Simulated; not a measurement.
# MnPt3: altered inputs and their outcomes

This session on MnPt3 sets out to alter the input in ways that users do by mistake, and trace each outcome to its cause.

Method: DFT r2SCAN, scalar-relativistic, plane waves, PAW.

2 further runs of the same task are left out: 1 that didn't finish, 1 set aside as unsound or not needed. Runs told in other sessions of the task aren't counted.

### 1 The starting structure

Symmetry: Pm-3m, No. 221, cubic system. The conventional cell has a = 3.897 Å, b = 3.897 Å, c = 3.897 Å, α = 90.00°, β = 90.00°, γ = 90.00°. Mn (site symmetry m-3m) has 12 Pt at 2.76 Å in its first shell of neighbours. Pt (site symmetry 4/mmm) is surrounded by 4 Mn at 2.76 Å and 8 Pt at 2.76 Å.

Coordinates:

```cif
data_structure
_symmetry_space_group_name_H-M 'P 1'
_symmetry_Int_Tables_number 1
_cell_length_a 3.8970
_cell_length_b 3.8970
_cell_length_c 3.8970
_cell_angle_alpha 90.000
_cell_angle_beta 90.000
_cell_angle_gamma 90.000
_cell_volume 59.18
loop_
_atom_site_label
_atom_site_type_symbol
_atom_site_fract_x
_atom_site_fract_y
_atom_site_fract_z
_atom_site_occupancy
Mn1 Mn 0.00000 0.00000 0.00000 1
Pt1 Pt 0.00000 0.50000 0.50000 1
Pt2 Pt 0.50000 0.00000 0.50000 1
Pt3 Pt 0.50000 0.50000 0.00000 1
```

The structure comes from the Crystallography Open Database; it is used as listed.

### 2 The base run, which the others are set against

The input, input.yaml:

```yaml
crystal:
  lattice:
    - [3.897, 0.0, 0.0]
    - [0.0, 3.897, 0.0]
    - [0.0, 0.0, 3.897]
  atoms:
    - { symbol: Mn, position: [0.0, 0.0, 0.0], spin: 4.45 }
    - { symbol: Pt, position: [0.0, 0.5, 0.5], spin: 0.27 }
    - { symbol: Pt, position: [0.5, 0.0, 0.5], spin: 0.27 }
    - { symbol: Pt, position: [0.5, 0.5, 0.0], spin: 0.27 }
basis:
  ecutwfc: 500
kpoints:
  mp_grid: { grid: [12, 12, 12] }
hamiltonian:
  xc: r2scan
scf:
  occupations: { method: gaussian, width: 0.1 }
output:
  forces: true
  stress: true
  eigenvalues: true
  populations: true
magnetization:
  spin_polarized: true
```

Its results, from an earlier run: -10379.1042 eV/atom at zero smearing, pressure 2.13 GPa, largest force 0.000 eV/Å, no gap on the mesh, site moments Mn +4.04, Pt +0.19 (×3) μB, in 19 SCF cycles and 39 s.

Besides its fault, a trial may differ from the base in small things (no populations, a cap on cycles, a coarser mesh, a wider smearing) that keep it short.

### 3 Trial 1: an altered input

The input, input.yaml:

```yaml
crystal:
  lattice:
    - [3.897, 0.0, 0.0]
    - [0.0, 3.897, 0.0]
    - [0.0, 0.0, 3.897]
  atoms:
    - { symbol: Mn, position: [0.0, 0.0, 0.0], spin: 4.44 }
    - { symbol: Pt, position: [0.0, 0.5, 0.5], spin: 0.21 }
    - { symbol: Pt, position: [0.5, 0.0, 0.5], spin: 0.21 }
    - { symbol: Pt, position: [0.5, 0.5, 0.0], spin: 0.21 }
basis:
  ecutwfc: 130
kpoints:
  mp_grid: { grid: [12, 12, 12] }
hamiltonian:
  xc: r2scan
scf:
  occupations: { method: gaussian, width: 0.1 }
  max_iter: 79
output:
  forces: true
  stress: true
  eigenvalues: true
  populations: true
magnetization:
  spin_polarized: true
```

Run with:

```sh
dft run input.yaml --threads 1 --pin off --max-ram 2560MiB --backend cpu --events-out ev --progress --plain --runs-dir out
```

The program printed:

```text
Warning: basis.ecutwfc = 130 eV is below the records' recommended 500 eV, and the density's cutoff is lower with it unless basis.ecutrho_ratio is high enough to keep the records' density cutoff: compare with a run at a higher cutoff
Warning: RAYON_NUM_THREADS=1 ignored (pool sized by the plan → 1); use --threads N
Engine: dft, x86_64-unknown-linux-gnu
Pseudopotentials: kind: paw
Pseudopotential: Mn, paw, valence charge 15, recommended cutoff 500 eV (meta_gga), Mn.paw
Pseudopotential: Pt, paw, valence charge 18, recommended cutoff 500 eV (meta_gga), Pt.paw
Functional definition: r2SCAN
  parameter k0 = 0.174
  parameter k1 = 0.065
  parameter a1 = 4.9479
  exchange = r2scan_x(k0 = k0, k1 = k1, a1 = a1)
  correlation = r2scan_c
Crystal: 4 atoms, lattice volume = 59.182 Å³
Basis set: ecut = 130 eV, 203 PW (Γ), exchange–correlation on 60×60×60 points (64 copies of the dense FFT grid, shifted against one another)
Bands: 45, of which v1, the nominal top of the filled ones, is band 35 counted from 1 (34 counted from 0)
Symmetry: 48 space group operations
Space group: Pm-3m (ITA 221), of the structure as read, at distance tolerance 3.9e-5 Å
Magnetic group: BNS 221.92 (UNI 1594), of the structure as read, at distance tolerance 3.9e-5 Å
k-points: 84 of 1728
Non-local potential: Mn, projectors of the file, l = 0: 3, l = 1: 2, l = 2: 3, l = 3: 1
Non-local potential: Pt, projectors of the file, l = 0: 3, l = 1: 2, l = 2: 2, l = 3: 1
PAW form: soft (Blöchl's): semilocal exchange-correlation on the pseudo side does not see the compensation charge
PAW frozen core: Mn, regenerated for the run's functional (the file was generated under x = pbe(κ = 0.804, μ = 0.2195149727645171), c = pbe(β = 0.06672455060314922))
PAW frozen core: Pt, regenerated for the run's functional (the file was generated under x = pbe(κ = 0.804, μ = 0.2195149727645171), c = pbe(β = 0.06672455060314922))
PAW one-centre angular grid: Mn, 590 points (default); XC on 160 Gauss nodes
PAW one-centre angular grid: Pt, 590 points (default); XC on 160 Gauss nodes
Initial density: superposition of atomic densities (chi_scale 0.1, normalization cell, long waves kept (reshape's long-wave potential 0.00 eV rms))
Starting moments: Σ|m| = 5.07 μB on 4 of 4 sites
Initial wavefunctions: pseudopotential atomic-orbital guess
Functional: x = r2scan, c = r2scan; τ floored in thin density (d = 2e-4 eV/Å³)
SCF iter   1: F=—  HF=-41293.394262 eV  |F-HF|=—  |Δ(HF+E_count)|=         —  Δρ=4.39e-1 (↑4.39e-1 ↓3.05e-1)  dr2=2.24e2  dr2_τ=8.49e0  dr2_m=9.27e0  M=2.758 μB ∫|m|=3.011 μB  β_m=0.65  ethr=3.10e-3  ⟨swp⟩=6.8  Hψ=27271  notcnv=0  defer=10
Mixer restart at iter 1: flushing history
preconditioner: auto → Kerker (q_TF=auto, 2.799 Å⁻¹)  [metal: Δε(μ)=0.002 eV  Ē_g=12.233 eV  σ=0.100 eV  W_gap=0.01  n_scr=26 (ndim 8)  ℏωp=29.4 eV  f_vac=0.000  D(μ)=2.65/eV (n_scr^D=26)]
spin=Collinear: Kerker preconditioning applied to the charge; magnetization (m = ρ↑ − ρ↓) channel mixes plain (no charge-response kernel on spin).
SCF iter   2: F=—  HF=-41194.113781 eV  |F-HF|=—  |Δ(HF+E_count)|=    9.93e1  Δρ=2.73e-1 (↑2.73e-1 ↓2.39e-1)  dr2=1.21e2  dr2_τ=9.10e-1  dr2_m=7.97e-1  M=2.649 μB ∫|m|=2.977 μB  β_m=0.41  ethr=3.10e-3  ⟨swp⟩=2.5  Hψ=16509  notcnv=0  defer=568  κ⁻¹=1.0e0(r=1)
SCF iter   3: F=—  HF=-41124.883075 eV  |F-HF|=—  |Δ(HF+E_count)|=    6.92e1  Δρ=1.11e-1 (↑1.11e-1 ↓1.08e-1)  dr2=2.70e1  dr2_τ=1.16e-1  dr2_m=8.42e-1  M=2.159 μB ∫|m|=2.500 μB  β_m=0.80  ethr=3.10e-3  ⟨swp⟩=3.1  Hψ=19275  notcnv=0  defer=568  κ⁻¹=8.4e-2(r=2)
SCF iter   4: F=—  HF=-41123.445171 eV  |F-HF|=—  |Δ(HF+E_count)|=    1.44e0  Δρ=5.90e-2 (↑5.82e-2 ↓5.90e-2)  dr2=1.11e1  dr2_τ=1.22e-2  dr2_m=2.45e-2  M=1.634 μB ∫|m|=1.936 μB  β_m=0.64  ethr=3.10e-3  ⟨swp⟩=2.0  Hψ=15806  notcnv=0  defer=583  κ⁻¹=2.8e-2(r=3)
SCF iter   5: F=—  HF=-41126.764530 eV  |F-HF|=—  |Δ(HF+E_count)|=    3.32e0  Δρ=4.59e-2 (↑2.08e-2 ↓4.59e-2)  dr2=2.53e0  dr2_τ=8.86e-3  dr2_m=2.88e-1  M=1.230 μB ∫|m|=1.467 μB  β_m=1.00  ethr=3.10e-3  ⟨swp⟩=2.1  Hψ=12597  notcnv=0  defer=577  κ⁻¹=7.2e-3(r=4)
SCF iter   6: F=—  HF=-41129.455228 eV  |F-HF|=—  |Δ(HF+E_count)|=    2.69e0  Δρ=1.78e-2 (↑1.78e-2 ↓1.30e-2)  dr2=2.14e-1  dr2_τ=6.38e-3  dr2_m=1.63e-2  M=0.972 μB ∫|m|=1.177 μB  β_m=1.00  ethr=3.10e-3  ⟨swp⟩=2.0  Hψ=10317  notcnv=0  defer=591  κ⁻¹=1.7e-4(r=5)
SCF iter   7: F=—  HF=-41131.417730 eV  |F-HF|=—  |Δ(HF+E_count)|=         —  Δρ=4.59e-2 (↑4.16e-2 ↓4.59e-2)  dr2=1.16e-1  dr2_τ=4.59e-2  dr2_m=1.01e0  M=-0.155 μB ∫|m|=0.200 μB  β_m=1.00  ethr=3.10e-4  ⟨swp⟩=2.0  Hψ=10985  notcnv=0  defer=600
Mixer restart at iter 7: flushing history
SCF iter   8: F=—  HF=-41131.523006 eV  |F-HF|=—  |Δ(HF+E_count)|=   1.05e-1  Δρ=1.43e-2 (↑7.54e-3 ↓1.43e-2)  dr2=3.43e-1  dr2_τ=6.49e-3  dr2_m=1.57e-2  M=-0.016 μB ∫|m|=0.023 μB  β_m=0.33  ethr=7.25e-5  ⟨swp⟩=2.0  Hψ=14032  notcnv=0  defer=601
[... 7 lines left out ...]
SCF iter  16: F=—  HF=-41132.181820 eV  |F-HF|=—  |Δ(HF+E_count)|=   1.40e-4  Δρ=9.13e-5 (↑9.13e-5 ↓9.01e-5)  dr2=1.54e-5  dr2_τ=2.11e-7  dr2_m=1.86e-7  M=-0.000 μB ∫|m|=0.000 μB  β_m=0.68  ethr=5.66e-7  ⟨swp⟩=2.0  Hψ=11553  notcnv=0  defer=610  κ⁻¹=4.0e-6(r=8)
SCF iter  17: F=—  HF=-41132.181913 eV  |F-HF|=—  |Δ(HF+E_count)|=   9.31e-5  Δρ=5.33e-5 (↑3.04e-5 ↓5.33e-5)  dr2=4.19e-6  dr2_τ=7.08e-8  dr2_m=3.29e-7  M=-0.001 μB ∫|m|=0.001 μB  β_m=0.71  ethr=2.24e-8  ⟨swp⟩=2.0  Hψ=10722  notcnv=0  defer=610  κ⁻¹=2.2e-6(r=8)
SCF iter  18: F=—  HF=-41132.181907 eV  |F-HF|=—  |Δ(HF+E_count)|=   6.20e-6  Δρ=2.62e-5 (↑2.42e-5 ↓2.62e-5)  dr2=2.32e-7  dr2_τ=1.17e-8  dr2_m=2.54e-7  M=-0.000 μB ∫|m|=0.000 μB  β_m=0.72  ethr=6.07e-9  ⟨swp⟩=1.8  Hψ=9334  notcnv=0  defer=610  κ⁻¹=4.2e-7(r=8)
SCF iter  19: F=—  HF=-41132.181913 eV  |F-HF|=—  |Δ(HF+E_count)|=   5.34e-6  Δρ=1.12e-5 (↑1.12e-5 ↓8.13e-6)  dr2=1.78e-7  dr2_τ=2.93e-9  dr2_m=1.76e-8  M=0.000 μB ∫|m|=0.000 μB  β_m=1.00  ethr=3.36e-10  ⟨swp⟩=2.0  Hψ=12818  notcnv=0  defer=610  κ⁻¹=1.1e-7(r=8)
SCF iter  20: F=—  HF=-41132.181914 eV  |F-HF|=—  |Δ(HF+E_count)|=   1.41e-6  Δρ=5.98e-6 (↑5.98e-6 ↓3.42e-6)  dr2=4.02e-8  dr2_τ=8.85e-10  dr2_m=3.10e-9  M=0.000 μB ∫|m|=0.000 μB  β_m=1.00  ethr=2.58e-10  ⟨swp⟩=2.0  Hψ=11639  notcnv=0  defer=610  κ⁻¹=3.4e-7(r=8)
SCF iter  21: F=—  HF=-41132.181915 eV  |F-HF|=—  |Δ(HF+E_count)|=   5.66e-7  Δρ=5.58e-6 (↑5.58e-6 ↓2.56e-6)  dr2=2.73e-8  dr2_τ=5.59e-10  dr2_m=4.46e-9  M=0.000 μB ∫|m|=0.000 μB  β_m=0.30  ethr=5.83e-11  ⟨swp⟩=2.0  Hψ=11962  notcnv=0  defer=610  κ⁻¹=1.3e-7(r=8)
SCF iter  22: F=—  HF=-41132.181915 eV  |F-HF|=—  |Δ(HF+E_count)|=   2.74e-7  Δρ=2.53e-6 (↑2.14e-6 ↓2.53e-6)  dr2=6.92e-9  dr2_τ=1.21e-10  dr2_m=1.29e-9  M=-0.000 μB ∫|m|=0.000 μB  β_m=0.35  ethr=3.95e-11  ⟨swp⟩=2.0  Hψ=12584  notcnv=0  defer=610  κ⁻¹=4.5e-7(r=8)
SCF iter  23: F=—  HF=-41132.181915 eV  |F-HF|=—  |Δ(HF+E_count)|=   1.83e-7  Δρ=1.27e-6 (↑1.27e-6 ↓1.02e-6)  dr2=1.88e-9  dr2_τ=4.01e-11  dr2_m=3.12e-10  M=-0.000 μB ∫|m|=0.000 μB  β_m=0.30  ethr=1.00e-11  ⟨swp⟩=2.0  Hψ=12823  notcnv=0  defer=610  κ⁻¹=2.4e-7(r=8)
SCF iter  24: F=—  HF=-41132.181915 eV  |F-HF|=—  |Δ(HF+E_count)|=   1.68e-8  Δρ=5.98e-7 (↑5.00e-7 ↓5.98e-7)  dr2=1.59e-10  dr2_τ=5.12e-12  dr2_m=7.68e-11  M=-0.000 μB ∫|m|=0.000 μB  β_m=0.30  ethr=2.73e-12  ⟨swp⟩=2.0  Hψ=10667  notcnv=0  defer=610  κ⁻¹=4.9e-6(r=8)
SCF iter  25: F=-41132.181915 eV  HF=-41132.181915 eV  |F-HF|=2.60e-9  |Δ(HF+E_count)|=   1.38e-9  Δρ=1.13e-6 (↑1.02e-6 ↓1.13e-6)  dr2=3.83e-9  dr2_τ=3.18e-11  dr2_m=3.96e-12  M=-0.000 μB ∫|m|=0.000 μB  ethr=1.00e-12  ⟨swp⟩=7.0  Hψ=23145  notcnv=0
SCF 1 converged in 25 iterations: F = -41132.181915 eV  dr2 = 3.83e-9
WARN: the starting moments were not kept: the SCF closed with an absolute magnetisation of 3.5e-6 μB, where they sum to 5.07 μB in size (4 sites). That is at most 0.1 of that sum. Measured as dr2_m measures the in/out step, that magnetisation stands 2.7e-12 eV from none, at or under the dr2_threshold of 1.0e-7 eV: it is no larger than a step whose dr2_m would equal this threshold. The system may hold no moment; this SCF shows only that its start led to no more than that. To try another start: raise the starting moments (crystal.atoms[].spin, magnetization.per_species, magnetization.initial_magnetization, or on a non-collinear deck that types none of these the spinor_matrix: blocks that start its atoms; where the total moment is fixed, keep their sum and leave initial_magnetization as it is; typed ones take the place of any that the run laid by itself, positive ones on a crystal's lanthanoids without a Hubbard term where scf.initial_density.shell_occupations: [] is typed) or, if the notice of its spin-set hold's release reads "site moments contracting" or "site moments show no strong build", lengthen the hold (scf.mixing.spin_hold: { on: { confirm: 4 } }). Each may lead to a state that holds a moment. A second SCF, from the converged charge density, with the starting moments and any scf.initial_density.shell_occupations laid on it anew, would have followed, and was not run: the deck does not ask for one (magnetization.retry_lost_moments is false, the default). To let it run, set magnetization.retry_lost_moments: true and run the deck again, where that key's refused combinations let it; where memory then withholds it, that run's warning says so.
this state was not tested for a lower state beside it, because the mixer in use, unlike msr1, does not test its closes by its own steps (another_mixer; see scf.mixing.algorithm and scf.lower_state_search)
SCF converged after 25 iterations
Magnetization: -0.0000 μB (34.5000 up, 34.5000 down)
Absolute magnetization: 0.0000 μB (∫|ρ↑−ρ↓|, with the PAW one-centre terms)
Spin contamination: 0.0000 ħ² per cell (⟨S²⟩ above its minimum at these occupations)
Per-site moments (μB) at R_I (Å): [(-1.9254627145613233e-6, 1.1366829895921402), (1.8088345841226484e-7, 1.1366829895921402), (1.808834580850032e-7, 1.1366829895921402), (1.8088345849503825e-7, 1.1366829895921402)]
Free energy (F): -41132.181915 eV
Harris-Foulkes:  -41132.181915 eV  (|F-HF|=2.60e-9)
Internal energy: -41132.173797 eV  (E = F + TS)
E sigma→0 (E₀):  -41132.177856 eV
Entropy (-TS):   -0.008118 eV (-2.029 meV/atom)
Fermi energy:    25.223922 eV
--- Per-component energies (eV) ---
  E_band       = -961.547887
  E_kinetic    = 2442.160690
  E_local      = -5209.992095  (includes V_loc(G=0)·N_el)
  E_nonlocal   = 404.366578
  E_hartree    = 1757.179792
  E_xc         = -909.460409
  E_vxc        = -1245.462520  (∫ρ·V_xc dr)
  E_paw        = -29505.083260  (= ΣΔE_a)
  E_vpaw       = -944.409861  (= ΣTr[D̂ρ^β])
  E_aug_tail   = -0.035752  (compensation charges beyond the density's cutoff)
  E_vtau       = 77.464544  (kinetic-family band-sum trace: ∫τ·v_τ [+ j·A + Jᵃ·Aᵃ] dr)
  E_ewald      = -10110.331814
  E_core_change = -0.977526  (= ΣΔE_core)
  E_smearing   = -0.008118  (= −TS)
  E_closure    = -0.000000  (closes the sum)
  Σ components = -41132.181915   (vs F -41132.181915, Δ=0.00e0)
--- Forces (eV/Å), atoms counted from 1 ---
  atom   1  Mn    -0.00000000     0.00000000     0.00000000
  atom   2  Pt     0.00000000    -0.00000000     0.00000000
  atom   3  Pt     0.00000000    -0.00000000     0.00000000
  atom   4  Pt     0.00000000     0.00000000     0.00000000
  max |Σ_I F_I| component: 7.49e-29 eV/Å
--- Stress (GPa, compression-positive) ---
      -80.538189       0.000000       0.000000
        0.000000     -80.538189       0.000000
        0.000000       0.000000     -80.538189
  P = ⅓ Tr σ = -80.5382 GPa (-805.382 kbar)
--- Band table (eV; the first three rows and the last of 168) ---
  k-point 0 ↑: bands = ["-95.3090", "-93.1900", "-93.1900", "-72.7799", "-43.3358", "-43.3358", "-43.3358", "-40.7271", "-40.7271", "-40.7271", "-40.0132", "-40.0132", "-40.0132", "-36.1913", "-36.1913", "-36.1913", "12.3040", "13.8874", "14.8016", "14.8016", "14.8016", "15.2252", "15.2252", "17.4015", "17.4015", "17.4015", "19.0885", "19.0885", "25.0921", "26.1579", "26.1579", "26.1579", "26.6319", "26.6319", "27.1429", "27.1429", "27.1429", "27.8598", "27.8598", "27.8598", "30.0825", "30.0825", "32.2112", "36.7374", "36.7374"]
  k-point 1 ↑: bands = ["-95.1745", "-92.7649", "-92.5423", "-72.3084", "-43.2626", "-43.2626", "-43.1959", "-39.9332", "-39.9332", "-39.6925", "-39.6925", "-39.4500", "-39.0253", "-35.5899", "-35.5899", "-34.8377", "12.3921", "14.6729", "14.7970", "14.8547", "14.8547", "15.6098", "16.0570", "17.4250", "17.4620", "17.4620", "19.1807", "19.2558", "25.2912", "26.1760", "26.1801", "26.4427", "26.4427", "27.1781", "27.6996", "27.8736", "28.9789", "28.9789", "30.7201", "31.7410", "31.8218", "31.8218", "34.7090", "37.0751", "37.0751"]
  k-point 2 ↑: bands = ["-95.2711", "-93.6446", "-92.8285", "-72.8079", "-43.3206", "-43.2664", "-43.2664", "-41.6077", "-40.6787", "-40.6787", "-40.2407", "-39.8692", "-39.8692", "-36.0762", "-36.0566", "-36.0566", "12.6162", "14.7786", "14.7796", "14.8032", "14.8032", "15.6762", "16.2036", "16.9977", "16.9977", "17.4906", "19.1054", "19.1978", "21.6886", "21.6886", "23.3145", "24.1884", "24.8229", "25.6859", "27.0667", "27.1451", "28.7825", "28.7825", "30.2072", "30.2072", "30.3253", "31.0642", "36.4538", "36.9163", "36.9163"]
  k-point 83 ↓: bands = ["-94.0698", "-94.0698", "-94.0698", "-73.0710", "-42.0300", "-42.0300", "-41.8880", "-41.8880", "-41.8880", "-41.2000", "-41.2000", "-41.2000", "-40.8528", "-36.9631", "-36.9631", "-36.9631", "13.9275", "13.9275", "13.9275", "14.3863", "16.3737", "16.3737", "16.3737", "17.5925", "17.5925", "17.5925", "18.5477", "18.5477", "24.6028", "24.7001", "24.7001", "24.7001", "24.9909", "24.9909", "24.9909", "25.9568", "25.9568", "26.7366", "26.7366", "26.7366", "27.6240", "27.6240", "27.6240", "29.6358", "38.5272"]
--- Löwdin populations: 4 sites ---
  site symbol       q [e]    m [muB]
     0     Mn     14.5768    -0.0000
     1     Pt     17.8583     0.0000
     2     Pt     17.8583     0.0000
     3     Pt     17.8583     0.0000
  spilling = 0.012294 (of n_electrons = 69.000000)
```

Run time: 13 s. Hardware: 1 thread of AMD EPYC 9R45 (Zen 5), shared host; peak memory 0.46 GiB.

Cause: The run finishes without an error. The fault is a cutoff far under the potentials' need. The plane waves can't represent the pseudo-wavefunctions. It gives an energy at zero smearing 96.06 eV per atom above the sound run's, a pressure of -80.5 GPa against 2.1 and site moments none over 0.05 μB against Mn +4.04, Pt +0.19 (×3). Remedy: the recommended cutoff.

(Part 1 of 2 ends here.)
